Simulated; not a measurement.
# TaRh3 (P1): convergence with k mesh

Aim: find how far k mesh must go before the results for TaRh3 settle, at PBEsol. This setting moves, with any that are tied to it; all else stays.

All numbers are computed with an electronic-structure code; they aren't measurements. Logs are shortened: lines on timing, memory, paths and dates and some standing lists are left out, and cuts for length are marked.

### 1 The cell of the first run

The typed cell holds 4 atoms: a = 3.860 Å, b = 3.860 Å, c = 3.860 Å, α = 90.00°, β = 90.00°, γ = 90.00°.

The cell isn't the ideal one: atoms moved at random, drawn with an rms of 0.05 Å.

### 2 With k mesh 2 × 2 × 2

The input, input.yaml:

```yaml
crystal:
  lattice:
    - [3.86, 0.0, 0.0]
    - [0.0, 3.86, 0.0]
    - [0.0, 0.0, 3.86]
  atoms:
    - { symbol: Ta, position: [0.000712, 0.009533, 0.006642] }
    - { symbol: Rh, position: [0.488758, 0.502801, 0.002432] }
    - { symbol: Rh, position: [0.507939, 0.000368, 0.509231] }
    - { symbol: Rh, position: [-0.005662, 0.501707, 0.496279] }
hamiltonian:
  xc: pbesol
  pseudopotentials: { kind: paw }
kpoints:
  mp_grid: { grid: [2, 2, 2] }
scf:
  occupations: { method: methfessel_paxton, width: 0.05 }
output:
  forces: true
  stress: true
  eigenvalues: true
```

Potentials or basis: built-in PAW.

Command:

```
dft run input.yaml --threads 2 --pin off --max-ram 5632MiB --backend cpu --events-out ev --progress --plain --runs-dir out
```

The log of the run:

```text
Warning: RAYON_NUM_THREADS=2 ignored (pool sized by the plan → 2); use --threads N
Engine: dft, aarch64-unknown-linux-gnu
Pseudopotentials: kind: paw
Pseudopotential: Ta, paw, valence charge 13, recommended cutoff 420 eV (normal), Ta.paw
Pseudopotential: Rh, paw, valence charge 17, recommended cutoff 420 eV (normal), Rh.paw
Functional definition: PBEsol
  exchange = pbesol_x
  correlation = pbesol_c
Crystal: 4 atoms, lattice volume = 57.512 Å³
Basis set: ecut = 420 eV, 1141 PW (Γ), exchange–correlation on 54×54×54 points (8 copies of the dense FFT grid, shifted against one another)
Bands: 39, of which v1, the nominal top of the filled ones, is band 32 counted from 1 (31 counted from 0)
Symmetry: 1 space group operations
Space group: P1 (ITA 1), of the structure as read, at distance tolerance 3.9e-5 Å
k-points: 8
Non-local potential: Ta, projectors of the file, l = 0: 3, l = 1: 2, l = 2: 2, l = 3: 1
Non-local potential: Rh, projectors of the file, l = 0: 3, l = 1: 2, l = 2: 2, l = 3: 1
PAW form: soft (Blöchl's): semilocal exchange-correlation on the pseudo side does not see the compensation charge
PAW frozen core: Ta, regenerated for the run's functional, and the local potential with it (the file was generated under x = pbe(κ = 0.804, μ = 0.2195149727645171), c = pbe(β = 0.06672455060314922))
PAW frozen core: Rh, regenerated for the run's functional, and the local potential with it (the file was generated under x = pbe(κ = 0.804, μ = 0.2195149727645171), c = pbe(β = 0.06672455060314922))
PAW one-centre angular grid: Ta, 590 points (default); XC on 64 Gauss nodes
PAW one-centre angular grid: Rh, 590 points (default); XC on 64 Gauss nodes
[... 28 lines left out ...]
  E_local      = -5404.140721  (includes V_loc(G=0)·N_el)
  E_nonlocal   = 1088.672510
  E_hartree    = 1931.170676
  E_xc         = -881.015938
  E_vxc        = -1040.665403  (∫ρ·V_xc dr)
  E_paw        = -18845.409963  (= ΣΔE_a)
  E_vpaw       = -932.502406  (= ΣTr[D̂ρ^β])
  E_aug_tail   = 0.002602  (compensation charges beyond the density's cutoff)
  E_ewald      = -8806.260296
  E_core_change = 1.042246  (= ΣΔE_core)
  E_smearing   = -0.010907  (= −TS)
  E_closure    = -0.000000  (closes the sum)
  Σ components = -28824.457585   (vs F -28824.457585, Δ=0.00e0)
--- Forces (eV/Å), atoms counted from 1 ---
  atom   1  Ta    -0.01337015    -0.00437278     0.02408602
  atom   2  Rh    -0.15994337    -0.03884751     0.13677501
  atom   3  Rh     0.22100909     0.06058131    -0.02422855
  atom   4  Rh    -0.04763687    -0.01737184    -0.13667952
  max |Σ_I F_I| component: 5.87e-5 eV/Å
--- Stress (GPa, compression-positive) ---
       -0.220774      -0.568788      -0.312554
       -0.568788       0.055372      -0.238043
       -0.312552      -0.238042      -1.528465
  P = ⅓ Tr σ = -0.5646 GPa (-5.646 kbar)
--- Band table (eV; the first three rows and the last of 8) ---
  k-point 0: bands = ["-56.2794", "-56.1886", "-56.1715", "-46.3867", "-24.4082", "-24.4050", "-24.3877", "-24.1316", "-24.1240", "-24.1114", "-23.9665", "-23.9610", "-23.9494", "-12.8705", "-12.8485", "-12.8400", "13.6699", "15.8309", "15.8383", "16.1985", "16.4594", "16.4751", "16.4849", "19.5233", "19.5261", "19.5531", "21.6175", "21.6402", "22.6789", "23.1148", "23.1444", "23.1511", "24.9843", "25.1991", "25.2805", "25.3310", "25.5059", "26.5210", "26.5325"]
  k-point 1: bands = ["-56.2538", "-56.2003", "-56.1848", "-46.3871", "-24.3260", "-24.3177", "-24.2080", "-24.1738", "-24.1469", "-24.1415", "-24.1277", "-24.0125", "-24.0047", "-12.9184", "-12.8733", "-12.8637", "16.0043", "16.6016", "17.3281", "17.4167", "17.6376", "17.9844", "18.5326", "18.5483", "18.8428", "18.8580", "20.1791", "20.5579", "20.7258", "20.7423", "20.9316", "21.9542", "22.7038", "22.7219", "23.1821", "23.5773", "24.1538", "26.3919", "31.7086"]
  k-point 2: bands = ["-56.2369", "-56.2304", "-56.1716", "-46.3871", "-24.3229", "-24.2945", "-24.2042", "-24.1836", "-24.1827", "-24.1710", "-24.1079", "-24.0064", "-23.9855", "-12.9162", "-12.8835", "-12.8556", "15.9961", "16.6110", "17.3118", "17.4216", "17.6396", "17.9752", "18.5246", "18.5660", "18.8302", "18.8426", "20.1733", "20.5515", "20.7392", "20.8075", "20.9068", "21.9706", "22.7177", "22.7324", "23.1713", "23.5743", "24.1429", "26.3791", "31.6597"]
  k-point 7: bands = ["-56.2300", "-56.2089", "-56.1988", "-46.3859", "-24.5328", "-24.3754", "-24.3661", "-24.3615", "-23.9870", "-23.9776", "-23.9764", "-23.9687", "-23.9551", "-12.8901", "-12.8680", "-12.8597", "15.8816", "16.1536", "16.1694", "16.1845", "19.0663", "19.0819", "19.0862", "19.5524", "19.5711", "19.5774", "19.8279", "19.8504", "22.5935", "22.7112", "22.7154", "22.7746", "22.7883", "22.8101", "22.8788", "24.8522", "24.8690", "24.8720", "25.6111"]
```

Wall time 0.76 s (2 threads of Arm Neoverse V2, shared host); peak memory 0.3 GiB.

What came out:

```yaml
Free_energy: -28824.4576 eV
Pressure: -0.6 GPa
Largest_force: 0.230 eV/Å
Band_gap_on_the_k_mesh: none (metal or under the smearing width)
```

### 3 With k mesh 3 × 3 × 3

Edit input.yaml of step 2 so:

```diff
@@ -14,3 +14,3 @@
 kpoints:
-  mp_grid: { grid: [2, 2, 2] }
+  mp_grid: { grid: [3, 3, 3] }
 scf:
```

Potentials or basis: built-in PAW.

Command:

```
dft run input.yaml --threads 2 --pin off --max-ram 5632MiB --backend cpu --events-out ev --progress --plain --runs-dir out
```

It took 1.5 s on 2 threads of Arm Neoverse V2, shared host; peak memory 0.3 GiB.

Results:

* Free energy: -28825.1602 eV
* Pressure: -2.3 GPa
* Largest force: 0.690 eV/Å
* Band gap on the k mesh: none (metal or under the smearing width)

### 4 With k mesh 4 × 4 × 4

Edit input.yaml of step 3 so:

```diff
@@ -14,3 +14,3 @@
 kpoints:
-  mp_grid: { grid: [3, 3, 3] }
+  mp_grid: { grid: [4, 4, 4] }
 scf:
```

Command:

```
dft run input.yaml --threads 2 --pin off --max-ram 5632MiB --backend cpu --events-out ev --progress --plain --runs-dir out
```

Wall time 2.5 s (2 threads of Arm Neoverse V2, shared host); peak memory 0.33 GiB.

What came out:

```
Free energy            : -28825.2360 eV
Pressure               : -2.9 GPa
Largest force          : 0.556 eV/Å
Band gap on the k mesh : none (metal or under the smearing width)
```

### 5 With k mesh 5 × 5 × 5

Edit input.yaml of step 4 so:

```diff
@@ -14,3 +14,3 @@
 kpoints:
-  mp_grid: { grid: [4, 4, 4] }
+  mp_grid: { grid: [5, 5, 5] }
 scf:
```

Command:

```
dft run input.yaml --threads 2 --pin off --max-ram 5632MiB --backend cpu --events-out ev --progress --plain --runs-dir out
```

Wall time 4.6 s (2 threads of Arm Neoverse V2, shared host); peak memory 0.36 GiB.

Results:

```
Free energy            : -28825.1614 eV
Pressure               : -2.5 GPa
Largest force          : 0.521 eV/Å
Band gap on the k mesh : none (metal or under the smearing width)
```

### 6 With k mesh 6 × 6 × 6

Edit input.yaml of step 5 so:

```diff
@@ -14,3 +14,3 @@
 kpoints:
-  mp_grid: { grid: [5, 5, 5] }
+  mp_grid: { grid: [6, 6, 6] }
 scf:
```

Potentials or basis: built-in PAW.

Command:

```
dft run input.yaml --threads 2 --pin off --max-ram 5632MiB --backend cpu --events-out ev --progress --plain --runs-dir out
```

It took 7.2 s on 2 threads of Arm Neoverse V2, shared host; peak memory 0.43 GiB.

Results (log left out):

```yaml
Free_energy: -28825.1989 eV
Pressure: -2.7 GPa
Largest_force: 0.579 eV/Å
Band_gap_on_the_k_mesh: none (metal or under the smearing width)
```

### 7 With k mesh 8 × 8 × 8

Edit input.yaml of step 6 so:

```diff
@@ -14,3 +14,3 @@
 kpoints:
-  mp_grid: { grid: [6, 6, 6] }
+  mp_grid: { grid: [8, 8, 8] }
 scf:
```

Command:

```
dft run input.yaml --threads 2 --pin off --max-ram 5632MiB --backend cpu --events-out ev --progress --plain --runs-dir out
```

Wall time 16 s (2 threads of Arm Neoverse V2, shared host); peak memory 0.63 GiB.

It converged, with:

```
Free energy            : -28825.1980 eV
Pressure               : -2.8 GPa
Largest force          : 0.579 eV/Å
Band gap on the k mesh : none (metal or under the smearing width)
```

### 8 With k mesh 10 × 10 × 10

Edit input.yaml of step 7 so:

```diff
@@ -14,3 +14,3 @@
 kpoints:
-  mp_grid: { grid: [8, 8, 8] }
+  mp_grid: { grid: [10, 10, 10] }
 scf:
```

Command:

```
dft run input.yaml --threads 2 --pin off --max-ram 5632MiB --backend cpu --events-out ev --progress --plain --runs-dir out
```

It took 34 s on 2 threads of Arm Neoverse V2, shared host; peak memory 0.96 GiB.

It converged, with:

| Quantity | Value |
| --- | --- |
| Free energy | -28825.1991 eV |
| Pressure | -2.8 GPa |
| Largest force | 0.591 eV/Å |
| Band gap on the k mesh | none (metal or under the smearing width) |

### 9 With k mesh 11 × 11 × 11

Edit input.yaml of step 8 so:

```diff
@@ -14,3 +14,3 @@
 kpoints:
-  mp_grid: { grid: [10, 10, 10] }
+  mp_grid: { grid: [11, 11, 11] }
 scf:
```

Potentials or basis: built-in PAW.

Command:

```
dft run input.yaml --threads 2 --pin off --max-ram 5632MiB --backend cpu --events-out ev --progress --plain --runs-dir out
```

It took 43 s on 2 threads of Arm Neoverse V2, shared host; peak memory 1.2 GiB.

The run converged. Its results:

* Free energy: -28825.1994 eV
* Pressure: -2.8 GPa
* Largest force: 0.577 eV/Å
* Band gap on the k mesh: none (metal or under the smearing width)

### 10 The series at a glance

```csv
k mesh,"energy less the tightest run, at zero smearing (meV/atom)",pressure (GPa),largest force (eV/Å),SCF cycles,CPU time (s),peak memory (GiB)
2 × 2 × 2,186.15,-0.56,0.230,10,1.4,0.3
3 × 3 × 3,10.21,-2.28,0.690,8,2.8,0.3
4 × 4 × 4,-9.04,-2.93,0.556,6,4.8,0.33
5 × 5 × 5,9.61,-2.47,0.521,6,9.1,0.36
6 × 6 × 6,0.25,-2.69,0.579,6,14,0.43
8 × 8 × 8,0.38,-2.79,0.579,6,33,0.63
10 × 10 × 10,0.05,-2.76,0.591,6,68,0.96
11 × 11 × 11,0.00,-2.75,0.577,6,85,1.2
```

Against the tightest run, the energy stays within 1 meV/atom from 6 × 6 × 6 on; the pressure stays within 0.1 GPa from 6 × 6 × 6 on. Not settled before the last step: the largest force (to 0.005 eV/Å). Meshes of other sizes hit other points, so gaps and Fermi surfaces needn't settle smoothly. The tightest run that finished is the yardstick and may itself not be fully converged.

Caveats: the PAW data sets come from PBE, with cores solved anew for the run's functional, which leaves a small shift of forces and pressure.
